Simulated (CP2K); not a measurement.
# SeO2 (selenium dioxide): PBE/DZVP-MOLOPT-SR-GTH (core potential)

What is the vertical ionisation energy of SeO2 (selenium dioxide) at PBE/DZVP-MOLOPT-SR-GTH (core potential)? 

Program for the calculation: CP2K 2026.2.

3 further runs of the same task are left out: 1 that didn't finish, 2 set aside as unsound or not needed.

**Experimental background.**

NIST CCCBDB quotes, for the gas: dipole moment 2.62 D.

How close the calculation comes is told below.

## 1. The molecule

The species is SeO2 (3 atoms), meant as a singlet with charge 0. SMILES: `O=[Se]=O`. Geometry: relaxed at PBE0-D4/def2-TZVP.

Bond lengths: O1–Se2 1.599 Å, Se2–O3 1.599 Å. Angles: O1–Se2–O3 113.8°.

## 2. A single-point energy at PBE/DZVP-MOLOPT-SR-GTH (core potential)

Contents of molecule.xyz:

```xyz
3

O      0.450000    -1.291360     0.094840
Se    -0.515880    -0.067700    -0.261270
O      0.065880     1.359070     0.166440
```

Contents of mol.inp:

```
&FORCE_EVAL
   METHOD Quickstep
   &DFT
      BASIS_SET_FILE_NAME BASIS_MOLOPT
      POTENTIAL_FILE_NAME GTH_POTENTIALS
      ! Quickstep
      &QS
         METHOD GPW
         EPS_DEFAULT 1.0E-10
      &END
      &MGRID
         CUTOFF 400
         REL_CUTOFF 50
         NGRIDS 4
      &END
      ! isolated system
      &POISSON
         PERIODIC NONE
         POISSON_SOLVER MULTIPOLE
      &END
      ! self-consistent field
      &SCF
         SCF_GUESS ATOMIC
         EPS_SCF 1.0E-06
         MAX_SCF 80
         ADDED_MOS 3
         &DIAGONALIZATION
            ALGORITHM STANDARD
         &END
         &MIXING
            METHOD BROYDEN_MIXING
            ALPHA 0.3
            NBUFFER 4
         &END
      &END
      &XC
         &XC_FUNCTIONAL PBE
         &END
      &END
      ! extra output
      &PRINT
         &MOMENTS
            PERIODIC F
            REFERENCE COM
            MAX_MOMENT 1
         &END
         &MO ON
            ENERGIES T
            OCCUPATION_NUMBERS T
            NDIGITS 6
            &EACH
               QS_SCF 0
            &END
            ADD_LAST NUMERIC
         &END
         &HIRSHFELD OFF
         &END
      &END
   &END
   &SUBSYS
      &CELL
         ABC 8 9.7 7.4
         PERIODIC NONE
      &END
      &TOPOLOGY
         COORD_FILE_NAME molecule.xyz
         COORD_FILE_FORMAT XYZ
         &CENTER_COORDINATES
         &END
      &END
      &KIND O
         BASIS_SET DZVP-MOLOPT-SR-GTH-q6
         POTENTIAL GTH-PBE-q6
      &END
      &KIND Se
         BASIS_SET DZVP-MOLOPT-SR-GTH-q6
         POTENTIAL GTH-PBE-q6
      &END
   &END
&END
&GLOBAL
   PROJECT_NAME mol
   RUN_TYPE ENERGY
   PRINT_LEVEL MEDIUM
&END
```

On the command line:

```bash
$ OMP_NUM_THREADS=1 cp2k.psmp -i mol.inp -o mol.out
```

Log:

```text
CP2K| version string:                                       CP2K version 2026.2
 CP2K| Input file name                                                   mol.inp

 GLOBAL| Basis set file name                                        BASIS_MOLOPT
 GLOBAL| Potential file name                                      GTH_POTENTIALS
 GLOBAL| Coordinate file name                                       molecule.xyz
 GLOBAL| Method name                                                        CP2K
 GLOBAL| Project name                                                        mol
 GLOBAL| Run type                                                         ENERGY
 GLOBAL| FFT library                                                       FFTW3
 GLOBAL| Diagonalization library                                       ScaLAPACK
 GLOBAL| Global print level                                               MEDIUM
 GLOBAL| Total number of message passing processes                             1
 GLOBAL| Number of threads for this process                                    1
 GLOBAL| CPU model name                                                  UNKNOWN

 CELL| Volume [angstrom^3]:                                           574.240000
 CELL| Vector a [angstrom]:       8.000     0.000     0.000   |a| =     8.000000
 CELL| Vector b [angstrom]:       0.000     9.700     0.000   |b| =     9.700000
 CELL| Vector c [angstrom]:       0.000     0.000     7.400   |c| =     7.400000
 CELL| Angle (b,c), alpha [degree]:                                    90.000000
 CELL| Angle (a,c), beta  [degree]:                                    90.000000
 CELL| Angle (a,b), gamma [degree]:                                    90.000000
 CELL| Numerically orthorhombic:                                             YES
 CELL| Periodicity                                                          NONE

 GENERATE|  Preliminary Number of Bonds generated:                             0
 GENERATE|  Achieved consistency in connectivity generation.

 PW_GRID| Information for grid number                                          1
 PW_GRID| Cutoff [a.u.]                                                     33.8
 PW_GRID| spherical cutoff:                                                   NO
 PW_GRID|   Bounds   1              0      49                Points:          50
 PW_GRID|   Bounds   2              0      49                Points:          50
 PW_GRID|   Bounds   3              0      49                Points:          50
 PW_GRID| Volume element (a.u.^3)  0.3100E-01     Volume (a.u.^3)      3875.1637
 PW_GRID| Grid span                                                    HALFSPACE

 DFT| Spin restricted Kohn-Sham (RKS) calculation                            RKS
 DFT| Multiplicity                                                             1
 DFT| Number of spin states                                                    1
 DFT| Charge                                                                   0
 DFT| Self-interaction correction (SIC)                                       NO
 DFT| Cutoffs: density                                              1.000000E-10
 DFT|          gradient                                             1.000000E-10
 DFT|          tau                                                  1.000000E-10
 DFT|          cutoff_smoothing_range                               0.000000E+00
 DFT| XC density smoothing                                                  NONE
 DFT| XC derivatives                                                          PW

 FUNCTIONAL| PBE:

 QS| Method:                                                                 GPW
 QS| Density plane wave grid type                        NON-SPHERICAL FULLSPACE
 QS| Number of grid levels:                                                    4
 QS| Density cutoff [a.u.]:                                                200.0
 QS| Multi grid cutoff [a.u.]: 1) grid level                               200.0
 QS|                           2) grid level                                66.7
 QS|                           3) grid level                                22.2
 QS|                           4) grid level                                 7.4
 QS| Grid level progression factor:                                          3.0
 QS| Relative density cutoff [a.u.]:                                        25.0
 QS| Interaction thresholds: eps_pgf_orb:                                1.0E-05
 QS|                         eps_filter_matrix:                          0.0E+00
 QS|                         eps_core_charge:                            1.0E-12
 QS|                         eps_rho_gspace:                             1.0E-10
 QS|                         eps_rho_rspace:                             1.0E-10
 QS|                         eps_gvg_rspace:                             1.0E-05
 QS|                         eps_ppl:                                    1.0E-02
 QS|                         eps_ppnl:                                   1.0E-07

 ATOMIC KIND INFORMATION

  1. Atomic kind: O                                     Number of atoms:       2

     Orbital Basis Set                                     DZVP-MOLOPT-SR-GTH-q6

       Number of orbital shell sets:                                           1
       Number of orbital shells:                                               5
       Number of primitive Cartesian functions:                                5
[... 108 lines left out ...]
  Step     Update method      Time    Convergence         Total energy    Change
[... 1 line left out ...]
  Decoupling Energy:                                               0.0001201833
[... 1 line left out ...]
  Decoupling Energy:                                               0.0004318168
[... 1 line left out ...]
  Decoupling Energy:                                               0.0005526223
[... 1 line left out ...]
  Decoupling Energy:                                               0.0008116564
[... 1 line left out ...]
  Decoupling Energy:                                               0.0008688261
[... 1 line left out ...]
  Decoupling Energy:                                               0.0009116070
[... 1 line left out ...]
  Decoupling Energy:                                               0.0009296894
[... 1 line left out ...]
  Decoupling Energy:                                               0.0009471139
[... 1 line left out ...]
  Decoupling Energy:                                               0.0009735907
[... 1 line left out ...]
  Decoupling Energy:                                               0.0009752453
[... 1 line left out ...]
  Decoupling Energy:                                               0.0009756968
[... 1 line left out ...]
  Decoupling Energy:                                               0.0009759958
[... 1 line left out ...]
  Decoupling Energy:                                               0.0009758403
[... 1 line left out ...]
  Decoupling Energy:                                               0.0009757911
[... 1 line left out ...]
  Decoupling Energy:                                               0.0009753754
[... 1 line left out ...]
  Decoupling Energy:                                               0.0009751814
[... 1 line left out ...]
  Decoupling Energy:                                               0.0009751061
[... 1 line left out ...]
  Decoupling Energy:                                               0.0009750419
[... 1 line left out ...]
  Decoupling Energy:                                               0.0009750270
[... 1 line left out ...]
  Decoupling Energy:                                               0.0009750104
[... 1 line left out ...]
  Decoupling Energy:                                               0.0009749881
[... 1 line left out ...]
  Decoupling Energy:                                               0.0009749689
[... 1 line left out ...]
  Decoupling Energy:                                               0.0009749581
[... 1 line left out ...]
  Decoupling Energy:                                               0.0009749468
[... 1 line left out ...]
  Decoupling Energy:                                               0.0009749455
[... 2 lines left out ...]
  *** SCF run converged in    25 steps ***

  Electronic density on regular grids:        -18.0000000010       -0.0000000010
  Core density on regular grids:               17.9999999987       -0.0000000013
  Total charge density on r-space grids:       -0.0000000023
  Total charge density g-space grids:          -0.0000000023

  Overlap energy of the core charge distribution:               0.00000218223421
  Self energy of the core charge distribution:               -102.96498769497738
  Core Hamiltonian energy:                                     28.01484020069734
  Hartree energy:                                              42.56813425041476
  Exchange-correlation energy:                                 -8.99598473868754

  Total energy:                                               -41.37799580031862

 MO| EIGENVALUES AND OCCUPATION NUMBERS
 MO|
 MO|  Index      Eigenvalue [a.u.]        Eigenvalue [eV]             Occupation
 MO|      1              -0.993731             -27.040783               2.000000
 MO|      2              -0.910149             -24.766424               2.000000
 MO|      3              -0.599337             -16.308783               2.000000
[... 8 lines of this table left out ...]
 MO|     12              -0.002012              -0.054758               0.000000
 MO| Sum:                                                              18.000000
 MO| E(Fermi):           -0.274328 a.u.         -7.464840 eV
 MO| Band gap:            0.102086 a.u.          2.777908 eV

 !-----------------------------------------------------------------------------!
                     Mulliken Population Analysis

 #  Atom  Element  Kind  Atomic population                           Net charge
       1     O        1          6.324315                             -0.324315
       2     Se       2          5.351388                              0.648612
       3     O        1          6.324297                             -0.324297
 # Total charge                             18.000000                 -0.000000

 !-----------------------------------------------------------------------------!

 ELECTRIC/MAGNETIC MOMENTS
  Reference Point [Bohr]              7.06798714      9.02860481      6.80143762
  Charges
    Electronic=    -18.00000000    Core=    18.00000000    Total=    -0.00000000
  Dipoles are based on the traditional operator.
  Dipole moment [Debye]
    X= -0.2370905E+01 Y= -0.3134855E+00 Z= -0.1206908E+01  Total=      2.6788229

 ENERGY| Total FORCE_EVAL ( QS ) energy [hartree]            -41.377995800318615

 MEMORY| Estimated peak process memory [MiB]                                 738

 -------------------------------------------------------------------------------
 ----                             MULTIGRID INFO                            ----
 -------------------------------------------------------------------------------
 count for grid        1:           3704          cutoff [a.u.]          200.00
 count for grid        2:           3100          cutoff [a.u.]           66.67
 count for grid        3:           1258          cutoff [a.u.]           22.22
 count for grid        4:            343          cutoff [a.u.]            7.41
 total gridlevel count  :           8405

 -------------------------------------------------------------------------------
 -                                                                             -
 -                                T I M I N G                                  -
 -                                                                             -
 -------------------------------------------------------------------------------
 SUBROUTINE                       CALLS  ASD         SELF TIME        TOTAL TIME
                                MAXIMUM       AVERAGE  MAXIMUM  AVERAGE  MAXIMUM
 CP2K                                 1  1.0    0.050    0.050   14.396   14.396
 qs_energies                          1  2.0    0.000    0.000   14.102   14.102
 scf_env_do_scf                       1  3.0    0.000    0.000   13.880   13.880
 scf_env_do_scf_inner_loop           25  4.0    0.002    0.002   13.880   13.880
 qs_ks_update_qs_env                 25  5.0    0.000    0.000   10.858   10.858
 rebuild_ks_matrix                   25  6.0    0.000    0.000   10.857   10.857
 qs_ks_build_kohn_sham_matrix        25  7.0    0.002    0.002   10.857   10.857
 qs_vxc_create                       25  8.0    0.000    0.000    8.736    8.736
 xc_vxc_pw_create                    25  9.0    0.120    0.120    8.735    8.735
 fft_wrap_pw1pw2                    455 10.1    0.005    0.005    7.138    7.138
 fft_wrap_pw1pw2_200                302 11.4    0.055    0.055    6.896    6.896
 xc_rho_set_and_dset_create          25 10.0    0.078    0.078    5.725    5.725
 fft3d_s                            456 12.1    4.665    4.665    4.673    4.673
 xc_functional_eval                  25 11.0    0.000    0.000    3.990    3.990
 pbe_lda_eval                        25 12.0    3.990    3.990    3.990    3.990
 -------------------------------------------------------------------------------

 -------------------------------------------------------------------------------
```

Run time: 15 s. Hardware: 1 thread of Arm Neoverse V2, shared host; peak memory 0.72 GiB.

[end of part 1 of 2]
